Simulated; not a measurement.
# WS+ (quartet): PBE, r2SCAN, PBE0, B3LYP, wB97M-V, B2PLYP, RPA-PBE over vertical gaps between states, def2-TZVPP

Aim: run WS+ (quartet) with these functionals over vertical gaps between states, and hold them against the top wave-function level at the same points.

Method: def2-TZVPP, all electrons in the functionals, frozen cores in the correlation of double hybrids and RPA; program: unnamed code, Gaussian basis.

To be run: PBE, r2SCAN, PBE0, B3LYP, wB97M-V, B2PLYP, RPA-PBE, at charge 1, quartet; charge 1, doublet; charge 1, sextet.

3 further runs of the same task are left out: 3 set aside as unsound or not needed. Runs told in other sessions of the task aren't counted.

## (1) The geometry

The geometry is a PBE0/def2-TZVP stationary point (not a proven minimum). No spin-orbit coupling is included. Elements past krypton take def2 core potentials.

2 atoms, charge 1, spin multiplicity 4.

Atoms are counted from 1 here; the program's logs count them from 0.

Bond lengths: W1–S2 2.053 Å.

No dispersion term is added; wB97M-V holds VV10 nonlocal correlation. B3LYP takes the VWN-RPA correlation.

The geometry shown and the zero of energy belong to the point charge 1, quartet. The yardstick, UCCSD(T), and other wave-function levels (R restricted, U unrestricted, valence and pair active spaces) come from earlier runs.

## (2) PBE, charge 1, quartet

in.yaml reads:

```yaml
crystal:
  periodic: [false, false, false]
  atoms:
    - {symbol: W, position_ang: [0.000000, 0.000000, 0.000000]}
    - {symbol: S, position_ang: [0.000000, 0.000000, 2.052600]}
basis:
  gaussian: {orbitals: def2-TZVPP}
total_charge: 1
magnetization: {spin_polarized: true, initial_magnetization: 3}
hamiltonian: {xc: {name: PBE}}
output: {orbitals: {seedname: orbitals}}
```

Launch:

```
dft run in.yaml --threads 2 --pin off --events-out ev --progress --plain --max-ram 16896MiB --backend cuda --devices 0, --max-vram 18GiB
```

Standard output:

```text
Functional definition: PBE
  name "PBE"
  cite "Perdew, Burke & Ernzerhof, Phys. Rev. Lett. 77, 3865 (1996) doi:10.1103/PhysRevLett.77.3865"
  parent pbe
  parameter kappa = 0.804
  parameter beta = 0.06672455060314922
  exchange = pbe_x(kappa = kappa, mu = beta*pi^2/3)
  correlation = pbe_c(beta = beta)
619 factors; their error is unknown
mean field evaluation 1: about -12641.9316 eV, gradient 3.8e1 eV
mean field evaluation 2: about -12581.6678 eV, gradient 1.1e2 eV
mean field evaluation 4: about -12646.1847 eV, gradient 2.2e1 eV
mean field evaluation 8: about -12648.6592 eV, gradient 1.9e-1 eV
mean field evaluation 16: about -12648.6521 eV, gradient 3.6e-5 eV
mean field evaluation 32: about -12646.9251 eV, gradient 8.2e-1 eV
mean field -12648.65211301 eV, -464.8293915888 hartree, gradient 3.7e-6 eV, S^2 3.840126; 3 other end points of the search recorded, 0 dependent functions left out
reference -12648.65215086 eV, -464.8293929798 hartree; 16, 13 occupied and 82, 85 virtual orbitals, 619 factors
Total energy: -12648.65215086 eV, -464.8293929798 hartree
```

It took 1.9 s on 1 × H100 (card shared with other runs) with 2 threads of AMD EPYC 7R13, shared host; peak host memory 0.81 GiB.

From the report: ⟨S²⟩ of the determinant 3.840 (pure quartet: 3.75).

## (3) PBE, charge 1, doublet

Changes to in.yaml since step 2:

```diff
@@ -8,3 +8,3 @@
 total_charge: 1
-magnetization: {spin_polarized: true, initial_magnetization: 3}
+magnetization: {spin_polarized: true, initial_magnetization: 1}
 hamiltonian: {xc: {name: PBE}}
```

The command is unchanged.

Standard output (excerpt; [...] marks lines left out):

```text
Functional definition: PBE
  name "PBE"
  cite "Perdew, Burke & Ernzerhof, Phys. Rev. Lett. 77, 3865 (1996) doi:10.1103/PhysRevLett.77.3865"
  parent pbe
[...]
619 factors; their error is unknown
[...]
mean field -12648.01113326 eV, -464.8058360175 hartree, gradient 5.4e-5 eV, S^2 1.715281; 14 other end points of the search recorded, 0 dependent functions left out
reference -12648.01116693 eV, -464.8058372549 hartree; 15, 14 occupied and 83, 84 virtual orbitals, 619 factors
Total energy: -12648.01116693 eV, -464.8058372549 hartree
```

Run time: 3.4 s. Hardware: 1 × H100 (card shared with other runs) with 2 threads of AMD EPYC 7R13, shared host; peak host memory 0.82 GiB.

From the report: ⟨S²⟩ of the determinant 1.715 (pure doublet: 0.75). The determinant of PBE (⟨S²⟩ 1.72) is far from a pure spin state, so its energy mixes those of several spin states; that is harmless only where they are near-degenerate.

From charge 1, quartet: +0.641 eV.

## (4) PBE, charge 1, sextet

Changes to in.yaml since step 3:

```diff
@@ -8,3 +8,3 @@
 total_charge: 1
-magnetization: {spin_polarized: true, initial_magnetization: 1}
+magnetization: {spin_polarized: true, initial_magnetization: 5}
 hamiltonian: {xc: {name: PBE}}
```

The command is unchanged.

Standard output (excerpt; [...] marks lines left out):

```text
Functional definition: PBE
  name "PBE"
  cite "Perdew, Burke & Ernzerhof, Phys. Rev. Lett. 77, 3865 (1996) doi:10.1103/PhysRevLett.77.3865"
  parent pbe
[...]
619 factors; their error is unknown
[...]
mean field -12645.67050110 eV, -464.7198193722 hartree, gradient 1.6e-5 eV, S^2 8.775932; 14 other end points of the search recorded, 0 dependent functions left out
reference -12645.67053969 eV, -464.7198207904 hartree; 17, 12 occupied and 81, 86 virtual orbitals, 619 factors
Total energy: -12645.67053969 eV, -464.7198207904 hartree
```

Wall time 14 s (1 × H100 (card shared with other runs) with 2 threads of AMD EPYC 7R13, shared host); peak host memory 0.81 GiB.

From the report: ⟨S²⟩ of the determinant 8.776 (pure sextet: 8.75).

From charge 1, quartet: +2.982 eV.

## (5) r2SCAN, charge 1, quartet

in.yaml reads:

```yaml
crystal:
  periodic: [false, false, false]
  atoms:
    - {symbol: W, position_ang: [0.000000, 0.000000, 0.000000]}
    - {symbol: S, position_ang: [0.000000, 0.000000, 2.052600]}
basis:
  gaussian: {orbitals: def2-TZVPP}
total_charge: 1
magnetization: {spin_polarized: true, initial_magnetization: 3}
hamiltonian: {xc: {name: r2SCAN}}
```

The command is unchanged.

Standard output:

```text
Functional definition: r2SCAN
  name "r2SCAN"
  cite "Furness, Kaplan, Ning, Perdew & Sun, J. Phys. Chem. Lett. 11, 8208 (2020) doi:10.1021/acs.jpclett.0c02405"
  cite "Furness, Kaplan, Ning, Perdew & Sun, J. Phys. Chem. Lett. 11, 9248 (2020) doi:10.1021/acs.jpclett.0c03077"
  parent r2scan
  parameter k0 = 0.174
  parameter k1 = 0.065
  parameter a1 = 4.9479
  exchange = r2scan_x(k0 = k0, k1 = k1, a1 = a1)
  correlation = r2scan_c
619 factors; their error is unknown
mean field evaluation 1: about -12646.6234 eV, gradient 3.6e1 eV
mean field evaluation 2: about -12605.3328 eV, gradient 9.6e1 eV
mean field evaluation 4: about -12651.0702 eV, gradient 1.6e1 eV
mean field evaluation 8: about -12652.5043 eV, gradient 1.4e-1 eV
mean field evaluation 16: about -12652.4993 eV, gradient 5.1e-5 eV
mean field -12652.49928091 eV, -464.9707724014 hartree, gradient 5.1e-5 eV, S^2 3.913021; 0 other end points of the search recorded, 0 dependent functions left out
reference -12652.49929442 eV, -464.9707728980 hartree; 16, 13 occupied and 82, 85 virtual orbitals, 619 factors
Total energy: -12652.49929442 eV, -464.9707728980 hartree
```

It took 2.3 s on 1 × H100 (card shared with other runs) with 2 threads of AMD EPYC 7R13, shared host; peak host memory 0.84 GiB.

From the report: ⟨S²⟩ of the determinant 3.913 (pure quartet: 3.75).

## (6) r2SCAN, charge 1, doublet

Changes to in.yaml since step 5:

```diff
@@ -8,3 +8,3 @@
 total_charge: 1
-magnetization: {spin_polarized: true, initial_magnetization: 3}
+magnetization: {spin_polarized: true, initial_magnetization: 1}
 hamiltonian: {xc: {name: r2SCAN}}
```

Same command.

Standard output:

```text
Functional definition: r2SCAN
  name "r2SCAN"
  cite "Furness, Kaplan, Ning, Perdew & Sun, J. Phys. Chem. Lett. 11, 8208 (2020) doi:10.1021/acs.jpclett.0c02405"
  cite "Furness, Kaplan, Ning, Perdew & Sun, J. Phys. Chem. Lett. 11, 9248 (2020) doi:10.1021/acs.jpclett.0c03077"
  parent r2scan
  parameter k0 = 0.174
  parameter k1 = 0.065
  parameter a1 = 4.9479
  exchange = r2scan_x(k0 = k0, k1 = k1, a1 = a1)
  correlation = r2scan_c
619 factors; their error is unknown
mean field evaluation 1: about -12644.3093 eV, gradient 3.5e1 eV
mean field evaluation 2: about -12628.2903 eV, gradient 7.0e1 eV
mean field evaluation 4: about -12649.9504 eV, gradient 1.7e1 eV
mean field evaluation 8: about -12651.6378 eV, gradient 1.4e0 eV
mean field evaluation 16: about -12651.8156 eV, gradient 5.1e-2 eV
mean field evaluation 32: about -12651.7976 eV, gradient 7.7e-1 eV
mean field -12651.80997074 eV, -464.9454407200 hartree, gradient 3.5e-5 eV, S^2 1.750377; 5 other end points of the search recorded, 0 dependent functions left out
reference -12651.80998441 eV, -464.9454412222 hartree; 15, 14 occupied and 83, 84 virtual orbitals, 619 factors
Total energy: -12651.80998441 eV, -464.9454412222 hartree
```

Run time: 2 s. Hardware: 1 × H100 (card shared with other runs) with 2 threads of AMD EPYC 7R13, shared host; peak host memory 0.84 GiB.

From the report: ⟨S²⟩ of the determinant 1.750 (pure doublet: 0.75). The determinant of r2SCAN (⟨S²⟩ 1.75) is far from a pure spin state, so its energy mixes those of several spin states; that is harmless only where they are near-degenerate.

From charge 1, quartet: +0.689 eV.

## (7) r2SCAN, charge 1, sextet

Changes to in.yaml since step 6:

```diff
@@ -8,3 +8,3 @@
 total_charge: 1
-magnetization: {spin_polarized: true, initial_magnetization: 1}
+magnetization: {spin_polarized: true, initial_magnetization: 5}
 hamiltonian: {xc: {name: r2SCAN}}
```

Same command.

Standard output (excerpt; [...] marks lines left out):

```text
Functional definition: r2SCAN
  name "r2SCAN"
  cite "Furness, Kaplan, Ning, Perdew & Sun, J. Phys. Chem. Lett. 11, 8208 (2020) doi:10.1021/acs.jpclett.0c02405"
  cite "Furness, Kaplan, Ning, Perdew & Sun, J. Phys. Chem. Lett. 11, 9248 (2020) doi:10.1021/acs.jpclett.0c03077"
  parent r2scan
[...]
619 factors; their error is unknown
[...]
mean field -12649.77414627 eV, -464.8706255504 hartree, gradient 3.0e-5 eV, S^2 8.791349; 13 other end points of the search recorded, 0 dependent functions left out
reference -12649.77415991 eV, -464.8706260518 hartree; 17, 12 occupied and 81, 86 virtual orbitals, 619 factors
Total energy: -12649.77415991 eV, -464.8706260518 hartree
```

Run time: 10 s. Hardware: 1 × H100 (card shared with other runs) with 2 threads of AMD EPYC 7R13, shared host; peak host memory 0.85 GiB.

From the report: ⟨S²⟩ of the determinant 8.791 (pure sextet: 8.75).

From charge 1, quartet: +2.725 eV.

## (8) PBE0, charge 1, quartet

Changes to in.yaml since step 7:

```diff
@@ -8,3 +8,4 @@
 total_charge: 1
-magnetization: {spin_polarized: true, initial_magnetization: 5}
-hamiltonian: {xc: {name: r2SCAN}}
+magnetization: {spin_polarized: true, initial_magnetization: 3}
+hamiltonian: {xc: {name: PBE0}}
+output: {orbitals: {seedname: orbitals}}
```

Launched as before.

Standard output:

```text
Functional definition: PBE0
  name "PBE0"
  cite "Adamo & Barone, J. Chem. Phys. 110, 6158 (1999) doi:10.1063/1.478522"
  cite "Perdew, Burke & Ernzerhof, Phys. Rev. Lett. 77, 3865 (1996) doi:10.1103/PhysRevLett.77.3865"
  parent pbe
  parameter a = 0.25
  parameter kappa = 0.804
  parameter beta = 0.06672455060314922
  exchange = (1 - a)*pbe_x(kappa = kappa, mu = beta*pi^2/3) + a*exact_x
  correlation = pbe_c(beta = beta)
715 factors; their error is unknown
mean field evaluation 1: about -12642.8280 eV, gradient 3.4e1 eV
mean field evaluation 2: about -12609.9114 eV, gradient 8.8e1 eV
mean field evaluation 4: about -12647.4623 eV, gradient 9.9e0 eV
mean field evaluation 8: about -12648.0380 eV, gradient 2.2e-1 eV
mean field evaluation 16: about -12648.0553 eV, gradient 3.9e-5 eV
mean field -12648.05530835 eV, -464.8074594221 hartree, gradient 3.9e-5 eV, S^2 3.912991; 2 other end points of the search recorded, 0 dependent functions left out
reference -12648.05533682 eV, -464.8074604683 hartree; 16, 13 occupied and 82, 85 virtual orbitals, 715 factors
Total energy: -12648.05533682 eV, -464.8074604683 hartree
```

Run time: 2 s. Hardware: 1 × H100 (card shared with other runs) with 2 threads of AMD EPYC 7R13, shared host; peak host memory 0.82 GiB.

From the report: ⟨S²⟩ of the determinant 3.913 (pure quartet: 3.75).

## (9) PBE0, charge 1, doublet

Changes to in.yaml since step 8:

```diff
@@ -8,3 +8,3 @@
 total_charge: 1
-magnetization: {spin_polarized: true, initial_magnetization: 3}
+magnetization: {spin_polarized: true, initial_magnetization: 1}
 hamiltonian: {xc: {name: PBE0}}
```

The command is unchanged.

Standard output:

```text
Functional definition: PBE0
  name "PBE0"
  cite "Adamo & Barone, J. Chem. Phys. 110, 6158 (1999) doi:10.1063/1.478522"
  cite "Perdew, Burke & Ernzerhof, Phys. Rev. Lett. 77, 3865 (1996) doi:10.1103/PhysRevLett.77.3865"
  parent pbe
  parameter a = 0.25
  parameter kappa = 0.804
  parameter beta = 0.06672455060314922
  exchange = (1 - a)*pbe_x(kappa = kappa, mu = beta*pi^2/3) + a*exact_x
  correlation = pbe_c(beta = beta)
715 factors; their error is unknown
mean field evaluation 1: about -12640.7793 eV, gradient 3.5e1 eV
mean field evaluation 2: about -12586.6791 eV, gradient 1.0e2 eV
mean field evaluation 4: about -12645.8912 eV, gradient 1.1e1 eV
mean field evaluation 8: about -12646.5089 eV, gradient 1.3e-1 eV
mean field evaluation 16: about -12646.5265 eV, gradient 2.9e-3 eV
mean field evaluation 32: about -12647.2267 eV, gradient 1.6e0 eV
mean field -12647.30953508 eV, -464.7800527600 hartree, gradient 2.2e-5 eV, S^2 1.751880; 9 other end points of the search recorded, 0 dependent functions left out
reference -12647.30956047 eV, -464.7800536929 hartree; 15, 14 occupied and 83, 84 virtual orbitals, 715 factors
Total energy: -12647.30956047 eV, -464.7800536929 hartree
```

Run time: 2.2 s. Hardware: 1 × H100 (card shared with other runs) with 2 threads of AMD EPYC 7R13, shared host; peak host memory 0.82 GiB.

From the report: ⟨S²⟩ of the determinant 1.752 (pure doublet: 0.75). The determinant of PBE0 (⟨S²⟩ 1.75) is far from a pure spin state, so its energy mixes those of several spin states; that is harmless only where they are near-degenerate.

From charge 1, quartet: +0.746 eV.

## (10) PBE0, charge 1, sextet

Changes to in.yaml since step 9:

```diff
@@ -8,3 +8,3 @@
 total_charge: 1
-magnetization: {spin_polarized: true, initial_magnetization: 1}
+magnetization: {spin_polarized: true, initial_magnetization: 5}
 hamiltonian: {xc: {name: PBE0}}
```

Same command.

Standard output:

```text
Functional definition: PBE0
  name "PBE0"
  cite "Adamo & Barone, J. Chem. Phys. 110, 6158 (1999) doi:10.1063/1.478522"
  cite "Perdew, Burke & Ernzerhof, Phys. Rev. Lett. 77, 3865 (1996) doi:10.1103/PhysRevLett.77.3865"
  parent pbe
  parameter a = 0.25
  parameter kappa = 0.804
  parameter beta = 0.06672455060314922
  exchange = (1 - a)*pbe_x(kappa = kappa, mu = beta*pi^2/3) + a*exact_x
  correlation = pbe_c(beta = beta)
715 factors; their error is unknown
mean field evaluation 1: about -12641.5063 eV, gradient 2.7e1 eV
mean field evaluation 2: about -12641.8398 eV, gradient 2.8e1 eV
mean field evaluation 4: about -12644.8647 eV, gradient 2.8e0 eV
mean field evaluation 8: about -12644.9303 eV, gradient 6.8e-2 eV
mean field evaluation 16: about -12645.1265 eV, gradient 1.3e0 eV
mean field evaluation 32: about -12644.9304 eV, gradient 1.1e-5 eV
mean field -12645.41239870 eV, -464.7103342839 hartree, gradient 1.9e-5 eV, S^2 8.784491; 6 other end points of the search recorded, 0 dependent functions left out
reference -12645.41242762 eV, -464.7103353466 hartree; 17, 12 occupied and 81, 86 virtual orbitals, 715 factors
Total energy: -12645.41242762 eV, -464.7103353466 hartree
```

It took 8 s on 1 × H100 (card shared with other runs) with 2 threads of AMD EPYC 7R13, shared host; peak host memory 0.83 GiB.

From the report: ⟨S²⟩ of the determinant 8.784 (pure sextet: 8.75).

From charge 1, quartet: +2.643 eV.

The fields below are evaluated on a grid from the run's orbitals.

Frontier orbitals at PBE0/def2-TZVPP (alpha spin), with the share of their density that lies nearest to each atom:

```
orbital  energy (eV)           lies on
   HOMO       -12.08  W1 70 %; S2 30 %
   LUMO        -9.22  W1 69 %; S2 31 %
```

ELF in a plane through or near 2 of the atoms.

Ten even steps from '0' (0.00) to '9' (0.92):
```
0000000000000000000000000000
0000000011100000000000000000
0000001122211000011110000000
0000011222221111233332100000
0000011233221112345543200000
0000011233321235667776420000
0000011244432347788998641000
0000002467863358757899862100
0000013788785468222299973200
0000014874077477295269974200
0000014874067477295369974200
0000013788785468232289973200
0000002467763358746899862100
0000011244432347788998641000
0000011233321235667776420000
0000011233321112345543200000
0000011222221111233332100000
0000001122211000011110000000
0000000011100000000000000000
0000000000000000000000000000
```
The map spans 7.3 Å across and 5.2 Å up, centred on the molecule. Atoms in the plane (x, y in Å): W1 (-1.0, 0.0), S2 (1.0, 0.0).

log10 of the density (e/Å³) in the same plane.

Ten even steps from '0' (-4.0) to '9' (1.8):
```
0000111222222222111111000000
0011122233333222222221110000
0011223333333333333332211000
0112233444444444444433221100
0122334445544444444443322110
0122344555555555555554432210
1123345566666556666655432211
1223445677776666666665543221
1223456788887667788766543321
1223456787687777899766543321
1223456787587777899866543321
1223456788887667787766543321
1223445677776666666665543221
1123345566666556666655432211
0122344555555555555554432210
0122334444544444444443322110
0112233444444444444433221100
0011223333333333333332211000
0011122233333222222221110000
0000111222222221111111000000
```
The map spans 7.3 Å across and 5.2 Å up, centred on the molecule. Atoms in the plane (x, y in Å): W1 (-1.0, 0.0), S2 (1.0, 0.0).

On the surface of density 0.002 e/bohr³ the electrostatic potential runs from 4.66 V near S2 to 9.92 V near W1.

The spin density lies nearest to W1 78 %; S2 22 %.

## (11) B3LYP, charge 1, quartet

in.yaml reads:

```yaml
crystal:
  periodic: [false, false, false]
  atoms:
    - {symbol: W, position_ang: [0.000000, 0.000000, 0.000000]}
    - {symbol: S, position_ang: [0.000000, 0.000000, 2.052600]}
basis:
  gaussian: {orbitals: def2-TZVPP}
total_charge: 1
magnetization: {spin_polarized: true, initial_magnetization: 3}
hamiltonian: {xc: {name: B3LYP}}
```

Same command.

Standard output (excerpt; [...] marks lines left out):

```text
Functional definition: B3LYP
  name "B3LYP"
  cite "Stephens, Devlin, Chabalowski & Frisch, J. Phys. Chem. 98, 11623 (1994) doi:10.1021/j100096a001"
  cite "Becke, Phys. Rev. A 38, 3098 (1988) doi:10.1103/PhysRevA.38.3098"
  cite "Lee, Yang & Parr, Phys. Rev. B 37, 785 (1988) doi:10.1103/PhysRevB.37.785"
  cite "Vosko, Wilk & Nusair, Can. J. Phys. 58, 1200 (1980) doi:10.1139/p80-159"
[...]
676 factors; their error is unknown
[...]
mean field -12653.02925466 eV, -464.9902485776 hartree, gradient 3.9e-5 eV, S^2 3.840285; 2 other end points of the search recorded, 0 dependent functions left out
reference -12653.02944718 eV, -464.9902556523 hartree; 16, 13 occupied and 82, 85 virtual orbitals, 676 factors
Total energy: -12653.02944718 eV, -464.9902556523 hartree
```

It took 1.7 s on 1 × H100 (card shared with other runs) with 2 threads of AMD EPYC 7R13, shared host; peak host memory 0.82 GiB.

From the report: ⟨S²⟩ of the determinant 3.840 (pure quartet: 3.75).

## (12) B3LYP, charge 1, doublet

Changes to in.yaml since step 11:

```diff
@@ -8,3 +8,3 @@
 total_charge: 1
-magnetization: {spin_polarized: true, initial_magnetization: 3}
+magnetization: {spin_polarized: true, initial_magnetization: 1}
 hamiltonian: {xc: {name: B3LYP}}
```

Same command.

Standard output (excerpt; [...] marks lines left out):

```text
Functional definition: B3LYP
  name "B3LYP"
  cite "Stephens, Devlin, Chabalowski & Frisch, J. Phys. Chem. 98, 11623 (1994) doi:10.1021/j100096a001"
  cite "Becke, Phys. Rev. A 38, 3098 (1988) doi:10.1103/PhysRevA.38.3098"
  cite "Lee, Yang & Parr, Phys. Rev. B 37, 785 (1988) doi:10.1103/PhysRevB.37.785"
  cite "Vosko, Wilk & Nusair, Can. J. Phys. 58, 1200 (1980) doi:10.1139/p80-159"
[...]
676 factors; their error is unknown
[...]
mean field -12652.47759245 eV, -464.9699753652 hartree, gradient 1.7e-5 eV, S^2 1.710845; 10 other end points of the search recorded, 0 dependent functions left out
reference -12652.47778225 eV, -464.9699823404 hartree; 15, 14 occupied and 83, 84 virtual orbitals, 676 factors
Total energy: -12652.47778225 eV, -464.9699823404 hartree
```

Run time: 3 s. Hardware: 1 × H100 (card shared with other runs) with 2 threads of AMD EPYC 7R13, shared host; peak host memory 0.84 GiB.

From the report: ⟨S²⟩ of the determinant 1.711 (pure doublet: 0.75). The determinant of B3LYP (⟨S²⟩ 1.71) is far from a pure spin state, so its energy mixes those of several spin states; that is harmless only where they are near-degenerate.

From charge 1, quartet: +0.552 eV.

## (13) B3LYP, charge 1, sextet

Changes to in.yaml since step 12:

```diff
@@ -8,3 +8,3 @@
 total_charge: 1
-magnetization: {spin_polarized: true, initial_magnetization: 1}
+magnetization: {spin_polarized: true, initial_magnetization: 5}
 hamiltonian: {xc: {name: B3LYP}}
```

Same command.

Standard output (excerpt; [...] marks lines left out):

```text
Functional definition: B3LYP
  name "B3LYP"
  cite "Stephens, Devlin, Chabalowski & Frisch, J. Phys. Chem. 98, 11623 (1994) doi:10.1021/j100096a001"
  cite "Becke, Phys. Rev. A 38, 3098 (1988) doi:10.1103/PhysRevA.38.3098"
  cite "Lee, Yang & Parr, Phys. Rev. B 37, 785 (1988) doi:10.1103/PhysRevB.37.785"
  cite "Vosko, Wilk & Nusair, Can. J. Phys. 58, 1200 (1980) doi:10.1139/p80-159"
[...]
676 factors; their error is unknown
[...]
mean field -12650.20068970 eV, -464.8863007323 hartree, gradient 1.2e-5 eV, S^2 8.769566; 6 other end points of the search recorded, 0 dependent functions left out
reference -12650.20088208 eV, -464.8863078024 hartree; 17, 12 occupied and 81, 86 virtual orbitals, 676 factors
Total energy: -12650.20088208 eV, -464.8863078024 hartree
```

Wall time 7.5 s (1 × H100 (card shared with other runs) with 2 threads of AMD EPYC 7R13, shared host); peak host memory 0.83 GiB.

From the report: ⟨S²⟩ of the determinant 8.770 (pure sextet: 8.75).

From charge 1, quartet: +2.829 eV.

[end of part 1 of 2]
